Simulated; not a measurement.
# NdGaO2: one candidate of a structure search, part 2 of 3

Aim: relax a trial structure of NdGaO2 and see where it ends.

DFT PBE, scalar-relativistic, plane waves, PAW; 4f electrons in the core of a trivalent norm-conserving potential. The steps go on from the part before.

## 3. Full relaxation

The input, input.yaml:

```yaml
crystal:
  lattice:
    - [3.82762988, 0.0, 0.0]
    - [0.0, 3.82762988, 0.0]
    - [0.0, 0.0, 4.06685786]
  atoms:
    - { symbol: Nd, position: [0.5, 0.5, 0.0] }
    - { symbol: Ga, position: [0.0, 0.0, 0.0] }
    - { symbol: O, position: [0.0, 0.5, 0.5] }
    - { symbol: O, position: [0.5, 0.0, 0.5] }
basis:
  ecutwfc: 660
kpoints:
  mp_grid: { grid: [12, 12, 12] }
hamiltonian:
  xc: pbe
  pseudopotentials:
    kind: paw
    paw: { Nd: "pseudopotentials/pbe/nc/lanthanide_3plus/Nd.nc.paw" }
scf:
  occupations: { method: gaussian, width: 0.1 }
output:
  forces: true
  stress: true
  eigenvalues: true
  write_density: true
  write_potential: true
  elf: true
  volumetric_format: npy
relax:
  adjacent_minimum: "off"
  f_tol: 0.01
  max_steps: 80
  cell: { stress_tol: 0.05 }
```

Launch:

```sh
dft run input.yaml --threads 1 --pin off --max-ram 2560MiB --backend cpu --events-out ev --progress --plain --runs-dir out
```

What it wrote:

```text
Warning: RAYON_NUM_THREADS=1 ignored (pool sized by the plan → 1); use --threads N
Nd: read from a norm-conserving record beside PAW files; such a site has no one-centre terms, and under a hybrid no exact exchange with its core (scaled_semilocal), whatever hamiltonian.pseudopotentials.frozen_core_exchange says
Engine: dft, aarch64-unknown-linux-gnu
Pseudopotentials: kind: paw
Pseudopotential: Nd, nc, valence charge 11, recommended cutoff 653.07327 eV (normal), <dir>
Pseudopotential: Ga, paw, valence charge 13, recommended cutoff 420 eV (normal), Ga.paw
Pseudopotential: O, paw, valence charge 6, recommended cutoff 420 eV (normal), O.paw
Functional definition: PBE
  parameter kappa = 0.804
  parameter beta = 0.06672455060314922
  exchange = pbe_x(kappa = kappa, mu = beta*pi^2/3)
  correlation = pbe_c(beta = beta)
Crystal: 4 atoms, lattice volume = 59.583 Å³
Basis set: ecut = 660 eV, 2285 PW (Γ), exchange–correlation on 72×72×72 points (8 copies of the dense FFT grid, shifted against one another)
Bands: 22, of which v1, the nominal top of the filled ones, is band 18 counted from 1 (17 counted from 0)
Symmetry: 16 space group operations
Space group: P4/mmm (ITA 123), of the structure as read, at distance tolerance 3.9e-5 Å
k-points: 196 of 1728
Non-local potential: Nd, projectors of the file, l = 0: 2, l = 1: 2, l = 2: 2, l = 3: 1
Non-local potential: Ga, projectors of the file, l = 0: 2, l = 1: 2, l = 2: 3, l = 3: 1
Non-local potential: O, projectors of the file, l = 0: 2, l = 1: 2, l = 2: 1
PAW form: soft (Blöchl's): semilocal exchange-correlation on the pseudo side does not see the compensation charge
PAW one-centre angular grid: Ga, 590 points (default); XC on 64 Gauss nodes
PAW one-centre angular grid: O, 110 points (default); XC on 64 Gauss nodes
Initial density: superposition of atomic densities (chi_scale 0.1, normalization cell, long waves kept (reshape's long-wave potential 0.00 eV rms))
Initial wavefunctions: pseudopotential atomic-orbital guess
Functional: x = pbe(κ = 0.804, μ = 0.2195149727645171), c = pbe(β = 0.06672455060314922)
SCF iter   1: F=—  HF=-5961.069309 eV  |F-HF|=—  |Δ(HF+E_count)|=         —  Δρ=2.20e-1  dr2=4.43e1  ethr=3.10e-3  ⟨swp⟩=5.2  Hψ=20539  notcnv=0
preconditioner: auto → Kerker (q_TF=auto, 2.509 Å⁻¹)  [metal: Δε(μ)=0.006 eV  Ē_g=13.766 eV  σ=0.100 eV  W_gap=0.03  n_scr=18 (ndim 8)  ℏωp=28.1 eV  f_vac=0.000  D(μ)=2.83/eV (n_scr^D=26)]
SCF iter   2: F=—  HF=-5955.886979 eV  |F-HF|=—  |Δ(HF+E_count)|=    5.18e0  Δρ=3.37e-2  dr2=1.19e0  ethr=3.10e-3  ⟨swp⟩=3.0  Hψ=10018  notcnv=0  defer=30
SCF iter   3: F=—  HF=-5955.784963 eV  |F-HF|=—  |Δ(HF+E_count)|=   1.02e-1  Δρ=1.84e-2  dr2=1.39e-1  ethr=3.10e-3  ⟨swp⟩=2.1  Hψ=6353  notcnv=0
SCF iter   4: F=—  HF=-5955.778809 eV  |F-HF|=—  |Δ(HF+E_count)|=   6.15e-3  Δρ=6.94e-3  dr2=2.61e-2  ethr=3.85e-4  ⟨swp⟩=2.0  Hψ=7868  notcnv=0
SCF iter   5: F=—  HF=-5955.763762 eV  |F-HF|=—  |Δ(HF+E_count)|=   1.50e-2  Δρ=3.20e-3  dr2=8.53e-3  ethr=7.26e-5  ⟨swp⟩=2.1  Hψ=7466  notcnv=0
SCF iter   6: F=—  HF=-5955.764032 eV  |F-HF|=—  |Δ(HF+E_count)|=   2.71e-4  Δρ=2.02e-3  dr2=2.64e-3  ethr=2.37e-5  ⟨swp⟩=2.3  Hψ=7201  notcnv=0
SCF iter   7: F=—  HF=-5955.764005 eV  |F-HF|=—  |Δ(HF+E_count)|=   2.78e-5  Δρ=6.94e-4  dr2=3.28e-4  ethr=7.32e-6  ⟨swp⟩=1.2  Hψ=4348  notcnv=0
SCF iter   8: F=—  HF=-5955.764016 eV  |F-HF|=—  |Δ(HF+E_count)|=   1.17e-5  Δρ=1.05e-4  dr2=8.45e-6  ethr=9.12e-7  ⟨swp⟩=2.0  Hψ=5510  notcnv=0
SCF iter   9: F=—  HF=-5955.764000 eV  |F-HF|=—  |Δ(HF+E_count)|=   1.62e-5  Δρ=2.69e-5  dr2=6.22e-7  ethr=2.35e-8  ⟨swp⟩=2.0  Hψ=7689  notcnv=0
SCF iter  10: F=—  HF=-5955.764000 eV  |F-HF|=—  |Δ(HF+E_count)|=   8.20e-8  Δρ=9.60e-6  dr2=1.17e-7  ethr=2.78e-10  ⟨swp⟩=11.0  Hψ=37572  notcnv=0
SCF iter  11: F=-5955.764000 eV  HF=-5955.764000 eV  |F-HF|=7.32e-10  |Δ(HF+E_count)|=   1.57e-8  Δρ=2.72e-6  dr2=5.50e-9  ethr=2.78e-10  ⟨swp⟩=8.8  Hψ=30337  notcnv=0
SCF 1 converged in 11 iterations: F = -5955.764000 eV  dr2 = 5.50e-9
relax step   1: F+E_penalty+E_count = -5955.76399991 eV  Δ(F+E_penalty+E_count) = +0.000e0 eV  max|allowed force component| = 1.987e-29 eV/Å  Δτ_max = 0.0000 Å  P = +0.570 GPa  Ω = 59.583 Å³  (11 SCF iters, dr2 threshold 1.00e-7 eV, accepted)
Crystal: 4 atoms, lattice volume = 59.443 Å³
Basis set: ecut = 660 eV, 2309 PW (Γ), exchange–correlation on 72×72×72 points (8 copies of the dense FFT grid, shifted against one another)
Initial density: handed on by an earlier stage of this run
Initial wavefunctions: those handed on with the density
iter 1 solved again at ethr=2.20e-3 eV; its pass at ethr=3.10e-3 eV (dr2=7.91e-1 eV) is discarded
SCF iter   1: F=—  HF=-5957.282086 eV  |F-HF|=—  |Δ(HF+E_count)|=         —  Δρ=2.99e-2  dr2=7.92e-1  ethr=2.20e-3  ⟨swp⟩=1.1  Hψ=32249  notcnv=0
preconditioner: auto → Kerker (q_TF=auto, 2.510 Å⁻¹)  [metal: Δε(μ)=0.040 eV  Ē_g=13.761 eV  σ=0.100 eV  W_gap=0.21  n_scr=18 (ndim 8)  ℏωp=28.1 eV  f_vac=0.000  D(μ)=0.60/eV (n_scr^D=0)]
SCF iter   2: F=—  HF=-5957.177884 eV  |F-HF|=—  |Δ(HF+E_count)|=   1.04e-1  Δρ=1.12e-2  dr2=1.54e-1  ethr=2.20e-3  ⟨swp⟩=2.4  Hψ=5900  notcnv=0
SCF iter   3: F=—  HF=-5957.157103 eV  |F-HF|=—  |Δ(HF+E_count)|=   2.08e-2  Δρ=3.75e-3  dr2=8.10e-3  ethr=4.27e-4  ⟨swp⟩=1.7  Hψ=6776  notcnv=0
SCF iter   4: F=—  HF=-5957.154778 eV  |F-HF|=—  |Δ(HF+E_count)|=   2.32e-3  Δρ=2.45e-3  dr2=4.69e-3  ethr=2.25e-5  ⟨swp⟩=2.0  Hψ=7708  notcnv=0
SCF iter   5: F=—  HF=-5957.154116 eV  |F-HF|=—  |Δ(HF+E_count)|=   6.62e-4  Δρ=4.41e-4  dr2=1.17e-4  ethr=1.30e-5  ⟨swp⟩=2.0  Hψ=6459  notcnv=0
SCF iter   6: F=—  HF=-5957.154053 eV  |F-HF|=—  |Δ(HF+E_count)|=   6.29e-5  Δρ=4.60e-4  dr2=1.49e-4  ethr=3.24e-7  ⟨swp⟩=3.0  Hψ=8748  notcnv=0
SCF iter   7: F=—  HF=-5957.154032 eV  |F-HF|=—  |Δ(HF+E_count)|=   2.13e-5  Δρ=7.15e-5  dr2=3.31e-6  ethr=3.24e-7  ⟨swp⟩=2.0  Hψ=6539  notcnv=0
SCF iter   8: F=—  HF=-5957.154033 eV  |F-HF|=—  |Δ(HF+E_count)|=   7.61e-7  Δρ=4.75e-5  dr2=2.08e-6  ethr=9.20e-9  ⟨swp⟩=2.3  Hψ=8517  notcnv=0
SCF iter   9: F=-5957.154032 eV  HF=-5957.154032 eV  |F-HF|=1.18e-8  |Δ(HF+E_count)|=   2.62e-7  Δρ=9.14e-6  dr2=5.21e-8  ethr=1.11e-9  ⟨swp⟩=12.7  Hψ=47129  notcnv=0
SCF 2 converged in 9 iterations: F = -5957.154032 eV  dr2 = 5.21e-8
relax step   2: F+E_penalty+E_count = -5957.15403226 eV  Δ(F+E_penalty+E_count) = -1.390e0 eV  max|allowed force component| = 5.088e-29 eV/Å  Δτ_max = 0.0000 Å  P = -2.956 GPa  Ω = 59.443 Å³  energy of the carried Pulay correction = +2.795e-5 eV  (9 SCF iters, dr2 threshold 4.00e-7 eV, accepted)
Crystal: 4 atoms, lattice volume = 58.056 Å³
Basis set: ecut = 660 eV, 2259 PW (Γ), exchange–correlation on 72×72×72 points (8 copies of the dense FFT grid, shifted against one another)
iter 1 solved again at ethr=4.21e-4 eV; its pass at ethr=3.10e-3 eV (dr2=1.52e-1 eV) is discarded
SCF iter   1: F=—  HF=-5958.276103 eV  |F-HF|=—  |Δ(HF+E_count)|=         —  Δρ=1.50e-2  dr2=1.53e-1  ethr=4.21e-4  ⟨swp⟩=2.0  Hψ=35500  notcnv=0
preconditioner: auto → Kerker (q_TF=auto, 2.519 Å⁻¹)  [metal: Δε(μ)=0.031 eV  Ē_g=13.993 eV  σ=0.100 eV  W_gap=0.17  n_scr=18 (ndim 8)  ℏωp=28.4 eV  f_vac=0.000  D(μ)=0.41/eV (n_scr^D=0)]
SCF iter   2: F=—  HF=-5958.252677 eV  |F-HF|=—  |Δ(HF+E_count)|=   2.34e-2  Δρ=5.94e-3  dr2=2.93e-2  ethr=4.21e-4  ⟨swp⟩=2.2  Hψ=5418  notcnv=0
SCF iter   3: F=—  HF=-5958.250924 eV  |F-HF|=—  |Δ(HF+E_count)|=   1.75e-3  Δρ=3.00e-3  dr2=3.30e-3  ethr=8.15e-5  ⟨swp⟩=2.1  Hψ=7117  notcnv=0
SCF iter   4: F=—  HF=-5958.251229 eV  |F-HF|=—  |Δ(HF+E_count)|=   3.05e-4  Δρ=3.15e-3  dr2=5.56e-3  ethr=9.18e-6  ⟨swp⟩=3.0  Hψ=9842  notcnv=0
SCF iter   5: F=—  HF=-5958.250604 eV  |F-HF|=—  |Δ(HF+E_count)|=   6.25e-4  Δρ=2.29e-3  dr2=2.90e-3  ethr=9.18e-6  ⟨swp⟩=2.0  Hψ=5994  notcnv=0
SCF iter   6: F=—  HF=-5958.250205 eV  |F-HF|=—  |Δ(HF+E_count)|=   3.99e-4  Δρ=9.14e-4  dr2=4.43e-4  ethr=8.06e-6  ⟨swp⟩=2.0  Hψ=5411  notcnv=0
SCF iter   7: F=—  HF=-5958.250159 eV  |F-HF|=—  |Δ(HF+E_count)|=   4.58e-5  Δρ=7.74e-5  dr2=2.61e-6  ethr=1.23e-6  ⟨swp⟩=2.2  Hψ=7575  notcnv=0
SCF iter   8: F=—  HF=-5958.250141 eV  |F-HF|=—  |Δ(HF+E_count)|=   1.78e-5  Δρ=1.41e-5  dr2=1.51e-7  ethr=1.11e-9  ⟨swp⟩=14.5  Hψ=57872  notcnv=0
SCF iter   9: F=-5958.250141 eV  HF=-5958.250141 eV  |F-HF|=1.04e-8  |Δ(HF+E_count)|=   8.31e-9  Δρ=4.43e-6  dr2=1.54e-8  ethr=4.20e-10  ⟨swp⟩=9.9  Hψ=42638  notcnv=0
SCF 3 converged in 9 iterations: F = -5958.250141 eV  dr2 = 1.54e-8
relax step   3: F+E_penalty+E_count = -5958.25014104 eV  Δ(F+E_penalty+E_count) = -1.096e0 eV  max|allowed force component| = 2.564e-30 eV/Å  Δτ_max = 0.0000 Å  P = -3.099 GPa  Ω = 58.056 Å³  energy of the carried Pulay correction = +1.124e-4 eV  (9 SCF iters, dr2 threshold 4.00e-7 eV, accepted)
[... from here on, the SCF cycles and remarks between the steps are left out ...]
relax step   4: F+E_penalty+E_count = -5959.05813715 eV  Δ(F+E_penalty+E_count) = -8.080e-1 eV  max|allowed force component| = 5.364e-29 eV/Å  Δτ_max = 0.0000 Å  P = -1.478 GPa  Ω = 56.419 Å³  energy of the carried Pulay correction = +2.094e-4 eV  (8 SCF iters, dr2 threshold 4.00e-7 eV, accepted)
relax step   5: F+E_penalty+E_count = -5959.54431310 eV  Δ(F+E_penalty+E_count) = -4.862e-1 eV  max|allowed force component| = 4.063e-29 eV/Å  Δτ_max = 0.0000 Å  P = +1.677 GPa  Ω = 54.561 Å³  energy of the carried Pulay correction = +3.202e-4 eV  (8 SCF iters, dr2 threshold 4.00e-7 eV, accepted)
relax step   6: F+E_penalty+E_count = -5959.65841463 eV  Δ(F+E_penalty+E_count) = -1.141e-1 eV  max|allowed force component| = 2.169e-30 eV/Å  Δτ_max = 0.0000 Å  P = +3.224 GPa  Ω = 53.792 Å³  energy of the carried Pulay correction = +3.733e-4 eV  (7 SCF iters, dr2 threshold 4.00e-7 eV, accepted)
relax step   7: F+E_penalty+E_count = -5959.67297589 eV  Δ(F+E_penalty+E_count) = -1.456e-2 eV  max|allowed force component| = 2.465e-30 eV/Å  Δτ_max = 0.0000 Å  P = +0.321 GPa  Ω = 55.070 Å³  energy of the carried Pulay correction = +3.101e-4 eV  (7 SCF iters, dr2 threshold 4.00e-7 eV, accepted)
relax step   8: F+E_penalty+E_count = -5959.67312456 eV  Δ(F+E_penalty+E_count) = -1.487e-4 eV  max|allowed force component| = 7.543e-30 eV/Å  Δτ_max = 0.0000 Å  P = +0.014 GPa  Ω = 55.215 Å³  energy of the carried Pulay correction = +3.028e-4 eV  (4 SCF iters, dr2 threshold 3.70e-7 eV, accepted)
relax step   9: F+E_penalty+E_count = -5959.67394204 eV  Δ(F+E_penalty+E_count) = -8.175e-4 eV  max|allowed force component| = 6.508e-30 eV/Å  Δτ_max = 0.0000 Å  P = +0.056 GPa  Ω = 55.215 Å³  stress off target by 7.42e-2 GPa  SCF on the basis re-selected at this cell (its energy is not comparable with the rows above)  (7 SCF iters)
relax step  10: F+E_penalty+E_count = -5959.67394676 eV  Δ(F+E_penalty+E_count) = -4.720e-6 eV  max|allowed force component| = 2.416e-30 eV/Å  Δτ_max = 0.0000 Å  P = +0.001 GPa  Ω = 55.241 Å³  energy of the carried Pulay correction = -1.275e-6 eV  (4 SCF iters, dr2 threshold 1.38e-8 eV, accepted)
iter 1 solved again at ethr=9.47e-9 eV; its pass at ethr=3.10e-3 eV (dr2=3.41e-6 eV) is discarded
SCF iter   1: F=—  HF=-5959.673912 eV  |F-HF|=—  |Δ(HF+E_count)|=         —  Δρ=2.59e-5  dr2=1.09e-8  ethr=9.47e-9  ⟨swp⟩=4.7  Hψ=35314  notcnv=0
preconditioner: auto → Kerker (q_TF=auto, 2.540 Å⁻¹)  [metal: Δε(μ)=0.048 eV  Ē_g=14.383 eV  σ=0.100 eV  W_gap=0.26  n_scr=18 (ndim 8)  ℏωp=29.1 eV  f_vac=0.000  D(μ)=0.27/eV (n_scr^D=0)]
SCF iter   2: F=—  HF=-5959.673947 eV  |F-HF|=—  |Δ(HF+E_count)|=   3.52e-5  Δρ=1.32e-5  dr2=4.12e-9  ethr=3.02e-11  ⟨swp⟩=2.4  Hψ=8192  notcnv=0
SCF iter   3: F=—  HF=-5959.673948 eV  |F-HF|=—  |Δ(HF+E_count)|=   8.20e-7  Δρ=1.97e-6  dr2=2.00e-9  ethr=1.14e-11  ⟨swp⟩=2.0  Hψ=5922  notcnv=0
SCF iter   4: F=—  HF=-5959.673948 eV  |F-HF|=—  |Δ(HF+E_count)|=   7.47e-9  Δρ=1.40e-6  dr2=2.54e-10  ethr=5.55e-12  ⟨swp⟩=2.0  Hψ=5500  notcnv=0
SCF iter   5: F=-5959.673948 eV  HF=-5959.673948 eV  |F-HF|=1.79e-10  |Δ(HF+E_count)|=   7.80e-9  Δρ=2.74e-7  dr2=2.83e-11  ethr=1.00e-12  ⟨swp⟩=5.4  Hψ=24750  notcnv=0
SCF 11 converged in 5 iterations: F = -5959.673948 eV  dr2 = 2.83e-11
relax step  11: F+E_penalty+E_count = -5959.67394809 eV  Δ(F+E_penalty+E_count) = -1.330e-6 eV  max|allowed force component| = 6.064e-30 eV/Å  Δτ_max = 0.0000 Å  P = +0.001 GPa  Ω = 55.241 Å³  stress off target by 1.44e-3 GPa  SCF on the basis re-selected at this cell (its energy is not comparable with the rows above)  (5 SCF iters)
basis re-selected at this cell: Δ(F+E_penalty+E_count) = -1.330e-6 eV, ΔP = -0.000 GPa vs the last step (what re-selecting the basis moved, of the pressure what is left beyond the Pulay correction that the steps carried, after the strain that the cell walked since its last selection, with what the two solves' SCF thresholds leave and, on support functions, any second-order correction that the steps lacked; it is no measure of the basis error at this ecutwfc). This SCF's stress stands 1.44e-3 GPa from its target on what of the cell is left free (relax.cell.stress_tol is 5.00e-2 GPa) and its largest allowed force component is 6.06e-30 eV/Å (relax.f_tol is 1.00e-2 eV/Å): within both
SCF converged after 5 iterations
Free energy (F): -5959.673948 eV
Harris-Foulkes:  -5959.673948 eV  (|F-HF|=1.79e-10)
Internal energy: -5959.672604 eV  (E = F + TS)
E sigma→0 (E₀):  -5959.673276 eV
Entropy (-TS):   -0.001344 eV (-0.336 meV/atom)
Fermi energy:    12.578663 eV
--- Per-component energies (eV) ---
  E_band       = -12.471936
  E_kinetic    = 702.084768
  E_local      = -2556.747804  (includes V_loc(G=0)·N_el)
  E_nonlocal   = 569.696580
  E_hartree    = 1085.914475
  E_xc         = -473.640485
  E_vxc        = -428.895212  (∫ρ·V_xc dr)
  E_paw        = -2297.409516  (= ΣΔE_a)
  E_vpaw       = -470.439879  (= ΣTr[D̂ρ^β])
  E_aug_tail   = 0.000747  (compensation charges beyond the density's cutoff)
  E_ewald      = -2989.571369
  E_smearing   = -0.001344  (= −TS)
  E_closure    = 0.000000  (closes the sum)
  Σ components = -5959.673948   (vs F -5959.673948, Δ=0.00e0)
--- Forces (eV/Å), atoms counted from 1 ---
  atom   1  Nd    -0.00000000     0.00000000     0.00000000
  atom   2  Ga    -0.00000000     0.00000000     0.00000000
  atom   3  O     -0.00000000    -0.00000000     0.00000000
  atom   4  O     -0.00000000     0.00000000     0.00000000
  max |Σ_I F_I| component: 1.36e-29 eV/Å
--- Stress (GPa, compression-positive) ---
        0.000542       0.000000       0.000000
        0.000000       0.000542       0.000000
        0.000000       0.000000       0.001443
  P = ⅓ Tr σ = 0.0008 GPa (0.008 kbar)
--- Band table (eV; the first three rows and the last of 196) ---
  k-point 0: bands = ["-25.7866", "-6.9139", "-6.9139", "-5.9980", "-5.7594", "-5.0903", "-2.3930", "-2.3641", "-2.2461", "-2.2461", "-2.2175", "7.2195", "8.2680", "8.2680", "9.7349", "10.1894", "10.1894", "10.1902", "12.4255", "14.5479", "15.2108", "17.4289"]
  k-point 1: bands = ["-25.7717", "-6.8936", "-6.8936", "-6.4306", "-5.4151", "-5.0648", "-2.3924", "-2.3556", "-2.2513", "-2.2513", "-2.2247", "7.0603", "8.2472", "8.2472", "9.8636", "9.9271", "10.1171", "10.1171", "12.7705", "14.6042", "15.5247", "17.3462"]
  k-point 2: bands = ["-25.7305", "-7.0193", "-6.8375", "-6.8375", "-5.0534", "-4.9934", "-2.3908", "-2.3326", "-2.2655", "-2.2655", "-2.2455", "6.6411", "8.1469", "8.1469", "9.3204", "9.9861", "9.9861", "10.2299", "13.7523", "14.7646", "16.2725", "17.1178"]
  k-point 195: bands = ["-25.5373", "-7.8608", "-6.8203", "-6.8203", "-5.2232", "-5.2232", "-2.3727", "-2.3054", "-2.2318", "-2.1897", "-2.1897", "7.0501", "7.6885", "8.4174", "8.4174", "9.1914", "10.2879", "10.8214", "15.0806", "15.0806", "16.8201", "17.4135"]
--- Relaxed structure (9 steps of the walk, 9 accepted, 2 SCFs on fresh bases) ---
  F+E_penalty+E_count = -5959.67394809 eV   max|allowed force component| = 6.064e-30 eV/Å   (the final SCF, on the basis selected at the relaxed cell)
  cell:  # Å, volume = 55.2413 Å³
    - [4.187514611164165, -7.90349081964081e-34, 0.0]
    - [3.4209139368594547e-34, 4.187514611164165, 0.0]
    - [0.0, 0.0, 3.1502961424886724]
  atoms:
    - { symbol: Nd, position: [0.5, 0.5, 0.0] }
    - { symbol: Ga, position: [2.3507630512404637e-34, 3.852588473752298e-35, 0.0] }
    - { symbol: O, position: [1.890316577719922e-34, 0.5, 0.5] }
    - { symbol: O, position: [0.5, -3.877233861266374e-37, 0.5] }
```

Wall time 8 min (1 thread of Arm Neoverse V1, shared host); peak memory 0.69 GiB.

Step by step:

```
step  E - E(step 1) (eV/cell)  largest force component (eV/Å)  pressure (GPa)  volume (Å³)
   1                   0.0000                          0.0000            0.57        59.58
   2                  -1.3900                          0.0000           -2.96        59.44
   3                  -2.4861                          0.0000           -3.10        58.06
   4                  -3.2941                          0.0000           -1.48        56.42
   5                  -3.7803                          0.0000            1.68        54.56
   6                  -3.8944                          0.0000            3.22        53.79
   7                  -3.9090                          0.0000            0.32        55.07
   8                  -3.9091                          0.0000            0.01        55.22
   9                  -3.9099                          0.0000            0.06        55.22
  10                  -3.9099                          0.0000            0.00        55.24
  11                  -3.9099                          0.0000            0.00        55.24
```

Step 1 is the start. Steps 9, 11 each repeat the geometry before them on a plane-wave basis chosen anew, so the energy can jump there without any move.

|  | before | after | change |
| --- | --- | --- | --- |
| a (Å) | 3.828 | 4.188 | +9.4 % |
| b (Å) | 3.828 | 4.188 | +9.4 % |
| c (Å) | 4.067 | 3.150 | -22.5 % |
| volume (Å³/atom) | 14.90 | 13.81 | -7.3 % |
| shortest distance (Å) | 2.707 | 2.620 | -3.2 % |
| space group (0.01 Å) | P4/mmm | P4/mmm | same |

The run keeps the 16 symmetry operations of the start, so it could not have lowered the symmetry.

Density in a lattice plane of the grid's cell (edges 4.19 and 3.15 Å, at 0.000 of the third edge), which holds Ga and O.

Ten even steps from ' ' (0.07 e/Å³) to '@' (51.84 e/Å³):
```
**==::                                      ::==
....                                          ..
                                                
                                                
                                                
                                                
                      ......                    
                      ......                    
                      ......                    
                                                
                                                
                                                
                                                
....                                          ..
**==::                                      ::==
@@**::                                      ::**
```
Columns run along the first of these edges and rows up along the second, over one cell in 24 and 16 even steps from the bottom left corner. Atoms in the plane (fractional): Ga at (0.00, 0.00), O at (0.50, 0.50).

ELF in the same plane.

Ten even steps from '0' (0.06) to '9' (0.81):
```
100123321000000012332100
001233221112221112233210
122332212356665321223322
333221124689998642112233
222211247999999974211222
211111368999999986311111
000001479986568997410000
000001479974347997410000
000001479986568997410000
211111368999999986311111
222211247999999974211222
333221124689998642112233
122332212356665321223322
001233221112221112233210
100123321000000012332100
610123331000000013332101
```
Columns run along the first of these edges and rows up along the second, over one cell in 24 and 16 even steps from the bottom left corner. Atoms in the plane (fractional): Ga at (0.00, 0.00), O at (0.50, 0.50).

Both are smooth fields of the valence electrons: close to the nuclei they are not physical.

Maxima of ELF outside the ion cores: 0.83 in the shell around O, 0.6 Å from O.

[end of part 2 of 3]
